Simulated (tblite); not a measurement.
# GFN1-xTB run of CH2Br2 (dibromomethane)

What is the vertical electron affinity of CH2Br2 (dibromomethane) at GFN1-xTB? 

The results are computed with tblite 0.8.0.

8 further runs of the same task are left out: 8 set aside as unsound or not needed.

**The experiment to reproduce.**

From NIST CCCBDB, for the gas: dipole moment 1.43 D.

The runs below are set against these values where they give the same quantity.

### 1 Starting point

CH2Br2: 5 atoms, total charge 0, spin state singlet. As SMILES, `BrCBr`. The coordinates come from a PBE0-D4/def2-TZVP relaxation.

Bond lengths: Br1–C2 1.922 Å, C2–Br3 1.922 Å, C2–H4 1.084 Å, C2–H5 1.084 Å. Angles: Br1–C2–Br3 113.8°, Br1–C2–H4 107.8°, Br1–C2–H5 107.8°, Br3–C2–H4 107.8°, Br3–C2–H5 107.8°, H4–C2–H5 112.1°.

### 2 Energy and forces at GFN1-xTB

Contents of geom.xyz:

```xyz
5
start geometry
Br    -0.582370    -0.873340     1.500320
C     -0.105050     0.124070    -0.071970
Br     1.613500    -0.344140    -0.794330
H     -0.075830     1.173320     0.198040
H     -0.850250    -0.079900    -0.832070
```

Contents of xtb_job.py:

```python
# GFN1-xTB energy and gradient
import json
import numpy as np
from tblite.interface import Calculator
from tblite.interface import symbols_to_numbers

symbols = list(map(str, np.loadtxt("geom.xyz", skiprows=2, usecols=0, dtype=str, ndmin=1)))
numbers = np.array(symbols_to_numbers(symbols))
positions = np.loadtxt("geom.xyz", skiprows=2, usecols=(1, 2, 3), ndmin=2) / 0.529177210903

tb = Calculator("GFN1-xTB", numbers, positions, charge=0, uhf=0)
tb.set("accuracy", 0.1)
tb.add("spin-polarization", 1.0)
res = tb.singlepoint()

print(f"total energy: {res.get('energy') * 27.211386:.8f} eV")
eps = np.atleast_2d(res.get("orbital-energies")) * 27.211386
occ = np.atleast_2d(res.get("orbital-occupations"))
filled = occ.sum(axis=0) if eps.shape[0] == 1 else occ[0]
homo = np.nonzero(filled > 0.5)[0].max()
print(f"HOMO {eps[0, homo]:.4f} eV")
if homo + 1 < eps.shape[1]:
    print(f"LUMO {eps[0, homo + 1]:.4f} eV, gap {eps[0, homo + 1] - eps[0, homo]:.4f} eV")
mu = res.get("dipole") * 2.541746
print(f"Dipole moment: {np.linalg.norm(mu):.4f} D, components " + " ".join(f"{c:.4f}" for c in mu))
q = res.get("charges")
g = res.get("gradient")
print("atom     charge      dE/dx        dE/dy        dE/dz   (Eh/bohr)")
for i, s in enumerate(symbols):
    print(f"{s:<2}{i + 1:<3} {q[i]:9.4f} {g[i, 0]:12.7f} {g[i, 1]:12.7f} {g[i, 2]:12.7f}")
print(f"gradient norm {np.linalg.norm(g):.6f} Eh/bohr")
out = {k: np.asarray(res.get(k)).tolist() for k in ("energy", "gradient", "charges", "dipole", "orbital-energies", "orbital-occupations")}
out.update(symbols=symbols, positions=(positions * 0.529177210903).tolist())
json.dump(out, open("results.json", "w"))
```

Launch:

```
$ python xtb_job.py
```

Output:

```text
------------------------------------------------------------
  cycle        total energy    energy error   density error
------------------------------------------------------------
      1     -10.89028771670  -1.0942381E+01   2.5167730E-01
      2     -10.92584061088  -3.5552894E-02   1.8980230E-01
      3     -10.93292365068  -7.0830398E-03   9.1203976E-02
      4     -10.93543520879  -2.5115581E-03   1.6643166E-03
      5     -10.93543786285  -2.6540608E-06   8.3692574E-04
      6     -10.93543958401  -1.7211648E-06   3.1512097E-05
      7     -10.93543958544  -1.4237056E-09   4.3126945E-06
      8     -10.93543958544  -2.8226310E-12   1.8592405E-07
------------------------------------------------------------

 total:                                   0.002 sec
total energy: -297.56846764 eV
HOMO -11.7320 eV
LUMO -7.1308 eV, gap 4.6011 eV
Dipole moment: 1.8337 D, components -1.0837 1.2796 -0.7420
atom     charge      dE/dx        dE/dy        dE/dz   (Eh/bohr)
Br1     -0.0771    0.0024606    0.0065133   -0.0097735
C 2      0.0890    0.0052888   -0.0062206    0.0035889
Br3     -0.0771   -0.0108120    0.0033257    0.0040823
H 4      0.0326    0.0024136   -0.0003805    0.0022252
H 5      0.0326    0.0006489   -0.0032378   -0.0001229
gradient norm 0.019749 Eh/bohr
```

Run time: 0.1 s. Hardware: 1 thread of Intel Xeon 6975P-C (Granite Rapids), shared host.

### 3 The doublet anion, same level

Contents of calc.py:

```python
import json
import numpy as np
from ase import Atom, Atoms
from tblite.ase import TBLite
from ase.units import kcal, mol as mol_
from ase.units import Debye

mol = Atoms([
    Atom("Br", (-0.582370, -0.873340, 1.500320)),
    Atom("C", (-0.105050, 0.124070, -0.071970)),
    Atom("Br", (1.613500, -0.344140, -0.794330)),
    Atom("H", (-0.075830, 1.173320, 0.198040)),
    Atom("H", (-0.850250, -0.079900, -0.832070)),
])
start = mol.get_positions()

mol.calc = TBLite(
    method="GFN1-xTB",
    charge=-1,
    multiplicity=2,
    accuracy=0.1,
    spin_polarization=1.0,
    verbosity=0,
)
print(f"E: {mol.get_potential_energy() / (kcal / mol_):.6f} kcal/mol")
print(f"Dipole: {np.linalg.norm(mol.get_dipole_moment()) / Debye:.4f} D")
for a, q in zip(mol, mol.get_charges()):
    print(f"{a.symbol}{a.index + 1} {q:+.4f}")
print("Forces (eV/angstrom):")
for a, F in zip(mol, mol.get_forces()):
    print(f"{a.symbol:<2} {F[0]:11.6f} {F[1]:11.6f} {F[2]:11.6f}")
json.dump(dict(energy=mol.get_potential_energy(), forces=mol.get_forces().tolist(), dipole=mol.get_dipole_moment().tolist(), charges=mol.get_charges().tolist(),
               symbols=mol.get_chemical_symbols(), start=start.tolist(), final=mol.positions.tolist()), open("results.json", "w"))
```

Launch:

```
$ python calc.py
```

Output:

```text
E: -6928.923116 kcal/mol
Dipole: 4.2011 D
Br1 -0.3472
C2 -0.0859
Br3 -0.3472
H4 -0.1098
H5 -0.1098
Forces (eV/angstrom):
Br   -1.407031   -1.758945    3.197698
C    -1.431671    1.690026   -0.979625
Br    3.404578   -0.599414   -1.830272
H    -0.274581    0.347650   -0.182806
H    -0.291295    0.320684   -0.204994
```

It took 0.12 s on 1 thread of Intel Xeon 6975P-C (Granite Rapids), shared host.

### 4 Results

Level: GFN1-xTB.

| quantity | value |
| --- | --- |
| singlet CH2Br2: total energy | -10.93544 Eh |
| singlet CH2Br2: dipole moment | 1.83 D |
| singlet CH2Br2: HOMO energy | -11.73 eV |
| singlet CH2Br2: LUMO energy | -7.13 eV |
| singlet CH2Br2: HOMO–LUMO gap | 4.60 eV |
| singlet CH2Br2: largest force on an atom | 0.618 eV/Å |
| doublet anion: total energy | -11.04194 Eh |
| doublet anion: largest force on an atom | 3.912 eV/Å |
| vertical electron affinity (to the doublet anion) | 2.898 eV |

At fixed nuclei the extra electron is bound by 2.90 eV (67 kcal/mol). The largest force (singlet CH2Br2) is 0.62 eV/Å: the shape isn't a stationary point for this species at this level. A minimal valence basis can't be trusted even for the sign of an electron affinity. xTB total energies overstate such differences by several eV unless an empirical shift is taken off; none is applied here. Experiment gives 1.43 D for the dipole moment (NIST CCCBDB), so the computed value is 0.40 D (28 %) too high.
